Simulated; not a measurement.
# TiSn2O6: a closer look at a trial structure, part 2 of 3

Aim: for this structure of TiSn2O6, see whether it has a gap, which orbitals make up the states near it and how charge is shared, tighten the relaxation and test it by its phonons.

DFT PBE, scalar-relativistic, plane waves, PAW. The steps go on from the part before.

## Step 4: Tight relaxation for the response runs, on the response runs' mesh and smearing

input.yaml reads:

```yaml
crystal:
  lattice:
    - [7.4693070504, -1.5679153661, 0.0011141573]
    - [7.4693070504, 1.5679153661, 0.0011141573]
    - [-0.2319635677, 0.0, 4.821889937]
  atoms:
    - { symbol: Ti, position: [0.0, 0.0, 0.5] }
    - { symbol: Sn, position: [0.3444594875, 0.3444594875, 0.9750900431] }
    - { symbol: Sn, position: [0.6555405125, 0.6555405125, 0.0249099569] }
    - { symbol: O, position: [0.4411465348, 0.4411465348, 0.6742893497] }
    - { symbol: O, position: [0.7739522317, 0.7739522317, 0.7850732309] }
    - { symbol: O, position: [0.0927090185, 0.0927090185, 0.8062268825] }
    - { symbol: O, position: [0.9072909815, 0.9072909815, 0.1937731175] }
    - { symbol: O, position: [0.2260477683, 0.2260477683, 0.2149267691] }
    - { symbol: O, position: [0.5588534652, 0.5588534652, 0.3257106503] }
basis:
  ecutwfc: 420
kpoints:
  mp_grid: { grid: [10, 10, 6] }
hamiltonian:
  xc: pbe
scf:
  occupations: { method: fixed }
output:
  forces: true
  stress: true
  eigenvalues: true
relax:
  adjacent_minimum: "off"
  f_tol: 0.001
  max_steps: 60
  cell: { stress_tol: 0.01 }
```

Command:

```sh
$ dft run input.yaml --threads 4 --pin off --max-ram 8192MiB --backend cpu --events-out ev --progress --plain --runs-dir out
```

Output:

```text
Warning: RAYON_NUM_THREADS=4 ignored (pool sized by the plan → 4); use --threads N
basis.fft_grid_basis auto: the FFT boxes are laid along the combinations [[1, -1, 0], [0, 1, 0], [0, 0, 1]] of the cell's own vectors, 3.136, 7.632 and 4.827 Å long. The dense box has 24×54×36 points. Along the cell's own vectors, as sized, it would have 54×54×36, 2.25 times as many. Of the 4 symmetry operations that the crystal satisfies within crystal.symmetry.tolerance (time reversal apart; of a slab, those that keep its plane) the dense box along the cell's own vectors carries 4, and the one as laid loses 2 of those. basis.fft_grid_basis: typed keeps the cell's own vectors: state it where this run's energies or levels are differenced outside the engine with another run's, or held beside a run that keeps those vectors.
Engine: dft, x86_64-unknown-linux-gnu
Pseudopotentials: kind: paw
Pseudopotential: Ti, paw, valence charge 12, recommended cutoff 420 eV (normal), Ti.paw
Pseudopotential: Sn, paw, valence charge 14, recommended cutoff 420 eV (normal), Sn.paw
Pseudopotential: O, paw, valence charge 6, recommended cutoff 420 eV (normal), O.paw
Functional definition: PBE
  parameter kappa = 0.804
  parameter beta = 0.06672455060314922
  exchange = pbe_x(kappa = kappa, mu = beta*pi^2/3)
  correlation = pbe_c(beta = beta)
Crystal: 9 atoms, lattice volume = 112.941 Å³
Basis set: ecut = 420 eV, 2205 PW (Γ), FFT grids on a1−a2, a2, a3, exchange–correlation on 48×108×72 points (8 copies of the dense FFT grid, shifted against one another)
Bands: 47, of which v1, the nominal top of the filled ones, is band 38 counted from 1 (37 counted from 0)
Symmetry: 4 space group operations
Space group: C2/m (ITA 12), of the structure as read, at distance tolerance 4.8e-5 Å
k-points: 172 of 600
Non-local potential: Ti, projectors of the file, l = 0: 3, l = 1: 2, l = 2: 3, l = 3: 1
Non-local potential: Sn, projectors of the file, l = 0: 2, l = 1: 2, l = 2: 2, l = 3: 2
Non-local potential: O, projectors of the file, l = 0: 2, l = 1: 2, l = 2: 1
PAW form: soft (Blöchl's): semilocal exchange-correlation on the pseudo side does not see the compensation charge
PAW one-centre angular grid: Ti, 590 points (default); XC on 64 Gauss nodes
PAW one-centre angular grid: Sn, 590 points (default); XC on 64 Gauss nodes
PAW one-centre angular grid: O, 110 points (default); XC on 64 Gauss nodes
Initial density: superposition of atomic densities (neutral atoms: chi_scale 0, normalization atom), corrected by the library's trained network
Initial wavefunctions: pseudopotential atomic-orbital guess
Functional: x = pbe(κ = 0.804, μ = 0.2195149727645171), c = pbe(β = 0.06672455060314922)
SCF iter   1: F=—  HF=-17956.048754 eV  |F-HF|=—  |Δ(HF+E_count)|=         —  Δρ=2.85e-3  dr2=3.98e-3  ethr=1.77e-3  ⟨swp⟩=4.6  Hψ=29334  notcnv=0  defer=1154
preconditioner: auto → Resta (q_TF=auto, 2.554 Å⁻¹)  ε∞=4.5  [insulator: Δε(μ)=1.903 eV  Ē_g=15.373 eV  n_scr=32 (ndim 8)  ℏωp=28.8 eV  f_vac=0.086  ε∞_Penn≈4.5]
SCF iter   2: F=—  HF=-17956.050405 eV  |F-HF|=—  |Δ(HF+E_count)|=   1.65e-3  Δρ=1.51e-3  dr2=1.19e-3  ethr=5.23e-6  ⟨swp⟩=2.2  Hψ=13571  notcnv=0  defer=1204
SCF iter   3: F=—  HF=-17956.050703 eV  |F-HF|=—  |Δ(HF+E_count)|=   2.98e-4  Δρ=8.01e-4  dr2=4.27e-4  ethr=1.57e-6  ⟨swp⟩=2.0  Hψ=10930  notcnv=0  defer=1204
SCF iter   4: F=—  HF=-17956.050823 eV  |F-HF|=—  |Δ(HF+E_count)|=   1.19e-4  Δρ=2.05e-4  dr2=4.29e-5  ethr=5.61e-7  ⟨swp⟩=2.0  Hψ=10874  notcnv=0  defer=1201
SCF iter   5: F=—  HF=-17956.050794 eV  |F-HF|=—  |Δ(HF+E_count)|=   2.87e-5  Δρ=8.22e-5  dr2=5.69e-6  ethr=5.65e-8  ⟨swp⟩=2.0  Hψ=10662  notcnv=0  defer=511
SCF iter   6: F=—  HF=-17956.050797 eV  |F-HF|=—  |Δ(HF+E_count)|=   3.00e-6  Δρ=2.92e-5  dr2=9.68e-7  ethr=7.49e-9  ⟨swp⟩=2.4  Hψ=12394  notcnv=0  defer=510
SCF iter   7: F=—  HF=-17956.050797 eV  |F-HF|=—  |Δ(HF+E_count)|=   4.72e-7  Δρ=1.77e-5  dr2=2.83e-7  ethr=1.27e-9  ⟨swp⟩=2.2  Hψ=11945  notcnv=0  defer=511
SCF iter   8: F=-17956.050797 eV  HF=-17956.050797 eV  |F-HF|=1.10e-8  |Δ(HF+E_count)|=   1.25e-8  Δρ=4.84e-6  dr2=2.52e-8  ethr=1.32e-10  ⟨swp⟩=13.3  Hψ=41963  notcnv=0
SCF 1 converged in 8 iterations: F = -17956.050797 eV  dr2 = 2.52e-8
relax step   1: F+E_penalty+E_count = -17956.05079747 eV  Δ(F+E_penalty+E_count) = +0.000e0 eV  max|allowed force component| = 1.648e-3 eV/Å  Δτ_max = 0.0000 Å  P = +0.000 GPa  Ω = 112.941 Å³  (8 SCF iters, dr2 threshold 1.00e-7 eV, accepted)
Crystal: 9 atoms, lattice volume = 112.939 Å³
Initial density: handed on by an earlier stage of this run
Initial wavefunctions: those handed on with the density
iter 1 solved again at ethr=6.24e-10 eV; its pass at ethr=3.10e-3 eV (dr2=4.74e-7 eV) is discarded
SCF iter   1: F=—  HF=-17956.050836 eV  |F-HF|=—  |Δ(HF+E_count)|=         —  Δρ=3.32e-5  dr2=5.43e-7  ethr=6.24e-10  ⟨swp⟩=3.0  Hψ=32680  notcnv=0  defer=384
preconditioner: auto → Resta (q_TF=auto, 2.554 Å⁻¹)  ε∞=4.5  [insulator: Δε(μ)=1.888 eV  Ē_g=15.361 eV  n_scr=32 (ndim 8)  ℏωp=28.8 eV  f_vac=0.085  ε∞_Penn≈4.5]
SCF iter   2: F=—  HF=-17956.050808 eV  |F-HF|=—  |Δ(HF+E_count)|=   2.77e-5  Δρ=1.80e-5  dr2=1.76e-7  ethr=6.24e-10  ⟨swp⟩=2.4  Hψ=11743  notcnv=0  defer=384
SCF iter   3: F=—  HF=-17956.050808 eV  |F-HF|=—  |Δ(HF+E_count)|=   3.77e-8  Δρ=1.02e-5  dr2=1.32e-7  ethr=2.31e-10  ⟨swp⟩=2.0  Hψ=13887  notcnv=0  defer=384
SCF iter   4: F=—  HF=-17956.050808 eV  |F-HF|=—  |Δ(HF+E_count)|=   1.78e-8  Δρ=2.72e-6  dr2=6.95e-9  ethr=1.74e-10  ⟨swp⟩=2.7  Hψ=13244  notcnv=0  defer=384
SCF iter   5: F=-17956.050808 eV  HF=-17956.050808 eV  |F-HF|=3.24e-10  |Δ(HF+E_count)|=  5.78e-10  Δρ=1.28e-6  dr2=1.05e-9  ethr=2.39e-12  ⟨swp⟩=9.2  Hψ=39809  notcnv=0
SCF 2 converged in 5 iterations: F = -17956.050808 eV  dr2 = 1.05e-9
relax step   2: F+E_penalty+E_count = -17956.05080789 eV  Δ(F+E_penalty+E_count) = -1.042e-5 eV  max|allowed force component| = 1.937e-3 eV/Å  Δτ_max = 0.0003 Å  P = -0.000 GPa  Ω = 112.939 Å³  energy of the carried Pulay correction = +9.319e-6 eV  (5 SCF iters, dr2 threshold 1.81e-9 eV, accepted)
iter 1 solved again at ethr=1.59e-10 eV; its pass at ethr=3.10e-3 eV (dr2=1.21e-7 eV) is discarded
SCF iter   1: F=—  HF=-17956.050832 eV  |F-HF|=—  |Δ(HF+E_count)|=         —  Δρ=1.64e-5  dr2=1.22e-7  ethr=1.59e-10  ⟨swp⟩=3.0  Hψ=32590  notcnv=0
SCF iter   2: F=—  HF=-17956.050804 eV  |F-HF|=—  |Δ(HF+E_count)|=   2.76e-5  Δρ=8.34e-6  dr2=3.39e-8  ethr=1.59e-10  ⟨swp⟩=2.2  Hψ=11617  notcnv=0
SCF iter   3: F=—  HF=-17956.050804 eV  |F-HF|=—  |Δ(HF+E_count)|=  3.27e-10  Δρ=3.73e-6  dr2=1.19e-8  ethr=4.47e-11  ⟨swp⟩=2.0  Hψ=10438  notcnv=0
SCF iter   4: F=—  HF=-17956.050804 eV  |F-HF|=—  |Δ(HF+E_count)|=   1.26e-9  Δρ=8.75e-7  dr2=7.41e-10  ethr=1.57e-11  ⟨swp⟩=2.1  Hψ=10684  notcnv=0
SCF iter   5: F=—  HF=-17956.050804 eV  |F-HF|=—  |Δ(HF+E_count)|=  1.46e-10  Δρ=7.17e-7  dr2=5.83e-10  ethr=1.00e-12  ⟨swp⟩=8.3  Hψ=38292  notcnv=0
SCF iter   6: F=-17956.050804 eV  HF=-17956.050804 eV  |F-HF|=7.28e-12  |Δ(HF+E_count)|=  5.09e-11  Δρ=1.54e-7  dr2=1.98e-11  ethr=1.00e-12  ⟨swp⟩=3.2  Hψ=28286  notcnv=0
SCF 3 converged in 6 iterations: F = -17956.050804 eV  dr2 = 1.98e-11
relax step   3: F+E_penalty+E_count = -17956.05080416 eV  Δ(F+E_penalty+E_count) = +3.726e-6 eV  max|allowed force component| = 9.416e-4 eV/Å  Δτ_max = 0.0001 Å  P = -0.000 GPa  Ω = 112.941 Å³  energy of the carried Pulay correction = +4.494e-6 eV  (6 SCF iters, dr2 threshold 2.72e-10 eV, accepted)
[... 11 lines left out ...]
relax step   4: F+E_penalty+E_count = -17956.05078332 eV  Δ(F+E_penalty+E_count) = +2.084e-5 eV  max|allowed force component| = 9.491e-4 eV/Å  Δτ_max = 0.0000 Å  P = -0.000 GPa  Ω = 112.941 Å³  stress off target by 2.17e-2 GPa  SCF on the basis re-selected at this cell (its energy is not comparable with the rows above)  (6 SCF iters)
[... 12 lines left out ...]
relax step   5: F+E_penalty+E_count = -17956.05078220 eV  Δ(F+E_penalty+E_count) = +1.127e-6 eV  max|allowed force component| = 1.320e-3 eV/Å  Δτ_max = 0.0006 Å  P = -0.000 GPa  Ω = 112.940 Å³  energy of the carried Pulay correction = -2.612e-6 eV  (7 SCF iters, dr2 threshold 1.18e-9 eV, accepted)
[... 8 lines left out ...]
relax step   6: F+E_penalty+E_count = -17956.05078438 eV  Δ(F+E_penalty+E_count) = -2.188e-6 eV  max|allowed force component| = 2.697e-4 eV/Å  Δτ_max = 0.0002 Å  P = +0.002 GPa  Ω = 112.940 Å³  energy of the carried Pulay correction = -7.542e-7 eV  (6 SCF iters, dr2 threshold 1.09e-10 eV, accepted)
iter 1 solved again at ethr=6.87e-8 eV; its pass at ethr=3.10e-3 eV (dr2=5.22e-5 eV) is discarded
SCF iter   1: F=—  HF=-17956.050823 eV  |F-HF|=—  |Δ(HF+E_count)|=         —  Δρ=2.27e-6  dr2=2.22e-9  ethr=6.87e-8  ⟨swp⟩=4.0  Hψ=51244  notcnv=0  defer=1204
eigensolver tolerance schedule: the retry pair's looser diagonalisation over-reported the residual by 23451.87 of it (diagonalisation noise at 1.08 of the residual, at the tolerance the schedule requests for it); recorded, not acted on — ethr = c·dr2/N_el stays at c = 1.0e-1
preconditioner: auto → Resta (q_TF=auto, 2.554 Å⁻¹)  ε∞=4.5  [insulator: Δε(μ)=1.887 eV  Ē_g=15.366 eV  n_scr=32 (ndim 8)  ℏωp=28.8 eV  f_vac=0.085  ε∞_Penn≈4.5]
SCF iter   2: F=—  HF=-17956.050795 eV  |F-HF|=—  |Δ(HF+E_count)|=   2.73e-5  Δρ=1.82e-6  dr2=2.41e-9  ethr=2.93e-12  ⟨swp⟩=4.2  Hψ=23293  notcnv=0  defer=1083
SCF iter   3: F=—  HF=-17956.050795 eV  |F-HF|=—  |Δ(HF+E_count)|=  2.22e-10  Δρ=8.99e-7  dr2=3.43e-10  ethr=2.93e-12  ⟨swp⟩=2.1  Hψ=9930  notcnv=0  defer=1083
SCF iter   4: F=—  HF=-17956.050795 eV  |F-HF|=—  |Δ(HF+E_count)|=  2.55e-10  Δρ=3.61e-7  dr2=1.31e-10  ethr=1.00e-12  ⟨swp⟩=2.0  Hψ=10756  notcnv=0  defer=1083
SCF iter   5: F=—  HF=-17956.050795 eV  |F-HF|=—  |Δ(HF+E_count)|=  7.28e-12  Δρ=1.37e-7  dr2=1.47e-11  ethr=1.00e-12  ⟨swp⟩=1.3  Hψ=7697  notcnv=0  defer=1083
SCF iter   6: F=-17956.050795 eV  HF=-17956.050795 eV  |F-HF|=3.64e-12  |Δ(HF+E_count)|=  7.28e-12  Δρ=3.95e-8  dr2=1.44e-12  ethr=1.00e-12  ⟨swp⟩=13.2  Hψ=49608  notcnv=0
SCF 7 converged in 6 iterations: F = -17956.050795 eV  dr2 = 1.44e-12
relax step   7: F+E_penalty+E_count = -17956.05079519 eV  Δ(F+E_penalty+E_count) = -1.080e-5 eV  max|allowed force component| = 2.717e-4 eV/Å  Δτ_max = 0.0000 Å  P = +0.002 GPa  Ω = 112.940 Å³  stress off target by 3.34e-3 GPa  SCF on the basis re-selected at this cell (its energy is not comparable with the rows above)  (6 SCF iters)
basis re-selected at this cell: Δ(F+E_penalty+E_count) = -1.080e-5 eV, ΔP = +0.000 GPa vs the last step (what re-selecting the basis moved, of the pressure what is left beyond the Pulay correction that the steps carried, after the strain that the cell walked since its last selection, with what the two solves' SCF thresholds leave and, on support functions, any second-order correction that the steps lacked; it is no measure of the basis error at this ecutwfc). This SCF's stress stands 3.34e-3 GPa from its target on what of the cell is left free (relax.cell.stress_tol is 1.00e-2 GPa) and its largest allowed force component is 2.72e-4 eV/Å (relax.f_tol is 1.00e-3 eV/Å): within both
SCF converged after 6 iterations
Free energy (F): -17956.050795 eV
Harris-Foulkes:  -17956.050795 eV  (|F-HF|=3.64e-12)
Internal energy: -17956.050795 eV  (E = F + TS)
E sigma→0 (E₀):  -17956.050795 eV
Fermi energy:    7.783908 eV
--- Per-component energies (eV) ---
  E_band       = -418.844406
  E_kinetic    = 1698.032157
  E_local      = -5062.227254  (includes V_loc(G=0)·N_el)
  E_nonlocal   = 231.312621
  E_hartree    = 2355.658855
  E_xc         = -1299.760660
  E_vxc        = -873.646741  (∫ρ·V_xc dr)
  E_paw        = -10286.899996  (= ΣΔE_a)
  E_vpaw       = -1123.647655  (= ΣTr[D̂ρ^β])
  E_aug_tail   = 0.014752  (compensation charges beyond the density's cutoff)
  E_ewald      = -5592.181270
  E_smearing   = -0.000000  (= −TS)
  E_closure    = -0.000000  (closes the sum)
  Σ components = -17956.050795   (vs F -17956.050795, Δ=0.00e0)
--- Forces (eV/Å), atoms counted from 1 ---
  atom   1  Ti     0.00000000     0.00000000     0.00000000
  atom   2  Sn    -0.00016154     0.00000000    -0.00003370
  atom   3  Sn     0.00016154     0.00000000     0.00003370
  atom   4  O      0.00027166     0.00000000    -0.00007923
  atom   5  O     -0.00007579     0.00000000    -0.00016994
  atom   6  O     -0.00022355     0.00000000    -0.00008208
  atom   7  O      0.00022355     0.00000000     0.00008208
  atom   8  O      0.00007579     0.00000000     0.00016994
  atom   9  O     -0.00027166     0.00000000     0.00007923
  max |Σ_I F_I| component: 5.42e-20 eV/Å
--- Stress (GPa, compression-positive) ---
        0.001813       0.000000      -0.000835
        0.000000       0.001609       0.000000
       -0.000835       0.000000       0.002882
  P = ⅓ Tr σ = 0.0021 GPa (0.021 kbar)
--- Band table (eV; the first three rows and the last of 172) ---
  k-point 0: bands = ["-49.1150", "-25.3600", "-25.2857", "-25.2404", "-12.9616", "-12.6413", "-12.2620", "-12.2272", "-12.2205", "-12.1791", "-12.1466", "-12.0690", "-12.0625", "-12.0118", "-10.5218", "-9.4506", "-9.3706", "-8.7145", "-8.6160", "-7.5432", "1.6522", "1.7329", "3.0543", "4.1842", "4.4288", "4.9128", "4.9529", "4.9638", "5.3320", "5.3402", "5.8116", "6.5182", "6.7110", "7.0145", "7.1060", "7.2074", "7.6162", "7.6781", "9.6712", "10.6568", "10.8975", "11.0998", "12.7464", "13.5123", "13.6630", "14.8093", "14.9968"]
  k-point 1: bands = ["-49.1150", "-25.3602", "-25.2859", "-25.2404", "-12.9683", "-12.6395", "-12.2617", "-12.2291", "-12.2205", "-12.1792", "-12.1461", "-12.0691", "-12.0617", "-12.0119", "-10.4572", "-9.4543", "-9.3837", "-8.8251", "-8.5024", "-7.6157", "1.5123", "1.8870", "3.1913", "4.1911", "4.3856", "4.9184", "4.9496", "5.0070", "5.3081", "5.3793", "6.0110", "6.4281", "6.7817", "6.8157", "7.0217", "7.0574", "7.4658", "7.6020", "9.8973", "10.6574", "11.0539", "11.1680", "12.3827", "13.6568", "13.7427", "14.7762", "15.0998"]
  k-point 2: bands = ["-49.1150", "-25.3604", "-25.2863", "-25.2403", "-12.9815", "-12.6359", "-12.2612", "-12.2328", "-12.2204", "-12.1795", "-12.1454", "-12.0692", "-12.0600", "-12.0119", "-10.3037", "-9.5175", "-9.3751", "-8.9563", "-8.3429", "-7.7850", "1.2205", "2.4170", "3.3998", "4.0398", "4.1977", "4.8341", "4.9861", "5.1037", "5.4390", "5.6718", "6.1377", "6.3025", "6.3172", "6.8701", "6.9622", "7.0544", "7.1616", "7.3798", "10.1211", "10.6532", "11.1664", "11.5557", "11.8948", "13.6481", "13.9704", "14.7044", "15.3329"]
  k-point 171: bands = ["-49.1150", "-25.3606", "-25.2864", "-25.2403", "-12.9648", "-12.6633", "-12.2669", "-12.2274", "-12.2209", "-12.1794", "-12.1509", "-12.0694", "-12.0610", "-12.0116", "-10.2238", "-9.4405", "-9.1813", "-9.0351", "-8.8112", "-7.5866", "1.7184", "1.7616", "3.0297", "4.1564", "4.7556", "4.9811", "4.9965", "5.4640", "5.5366", "5.6531", "6.2280", "6.2340", "6.3140", "6.5222", "6.5236", "7.0787", "7.1767", "7.2095", "10.1277", "10.6744", "10.8009", "11.2631", "12.8129", "13.6563", "14.1515", "14.8148", "15.1278"]
--- Relaxed structure (5 steps of the walk, 5 accepted, 2 SCFs on fresh bases) ---
  F+E_penalty+E_count = -17956.05079519 eV   max|allowed force component| = 2.717e-4 eV/Å   (the final SCF, on the basis selected at the relaxed cell)
  cell:  # Å, volume = 112.9398 Å³
    - [7.4688156632066125, -1.5679774081337676, 0.0002603586813090305]
    - [7.4688156632066125, 1.5679774081337676, 0.0002603586813090305]
    - [-0.23249949834936876, 0.0, 4.821972094757347]
  atoms:
    - { symbol: Ti, position: [0.0, 0.0, 0.49999999999999994] }
    - { symbol: Sn, position: [0.34446131552739784, 0.34446131552739784, 0.9749940052110367] }
    - { symbol: Sn, position: [0.6555386844726023, 0.6555386844726023, 0.02500599478896305] }
    - { symbol: O, position: [0.4411333727302095, 0.4411333727302095, 0.6742225948230968] }
    - { symbol: O, position: [0.7739341112435962, 0.7739341112435962, 0.7850656182169145] }
    - { symbol: O, position: [0.09270262275742525, 0.09270262275742525, 0.80628527510391] }
    - { symbol: O, position: [0.9072973772425749, 0.9072973772425749, 0.19371472489608962] }
    - { symbol: O, position: [0.2260658887564039, 0.2260658887564039, 0.21493438178308547] }
    - { symbol: O, position: [0.5588666272697904, 0.5588666272697904, 0.3257774051769031] }
```

It took 84 s on 4 threads of Intel Xeon Platinum 8375C at 2.90GHz (Ice Lake), shared host; peak memory 1 GiB.

Step by step:

| step | E - E(step 1) (eV/cell) | largest force component (eV/Å) | pressure (GPa) | volume (Å³) |
| --- | --- | --- | --- | --- |
| 1 | 0.0000 | 0.0016 | 0.00 | 112.94 |
| 2 | 0.0000 | 0.0019 | 0.00 | 112.94 |
| 3 | 0.0000 | 0.0009 | 0.00 | 112.94 |
| 4 | 0.0000 | 0.0009 | 0.00 | 112.94 |
| 5 | 0.0000 | 0.0013 | 0.00 | 112.94 |
| 6 | 0.0000 | 0.0003 | 0.00 | 112.94 |
| 7 | 0.0000 | 0.0003 | 0.00 | 112.94 |

Step 1 is the start. Steps 4, 7 each repeat the geometry before them on a plane-wave basis chosen anew, so the energy can jump there without any move.

Lengths and angles in the start's conventional setting:

|  | before | after | change |
| --- | --- | --- | --- |
| a (Å) | 14.939 | 14.938 | 0.0 % |
| b (Å) | 3.136 | 3.136 | 0.0 % |
| c (Å) | 4.827 | 4.828 | 0.0 % |
| β (°) | 92.75 | 92.76 | 0.0 % |
| volume (Å³/atom) | 12.55 | 12.55 | 0.0 % |
| shortest distance (Å) | 1.977 | 1.977 | 0.0 % |
| space group (0.01 Å) | C2/m | C2/m | same |

Forces and stress were held to the start's 4 operations: a distortion of lower symmetry was not tested.

(Part 2 of 3 ends here.)
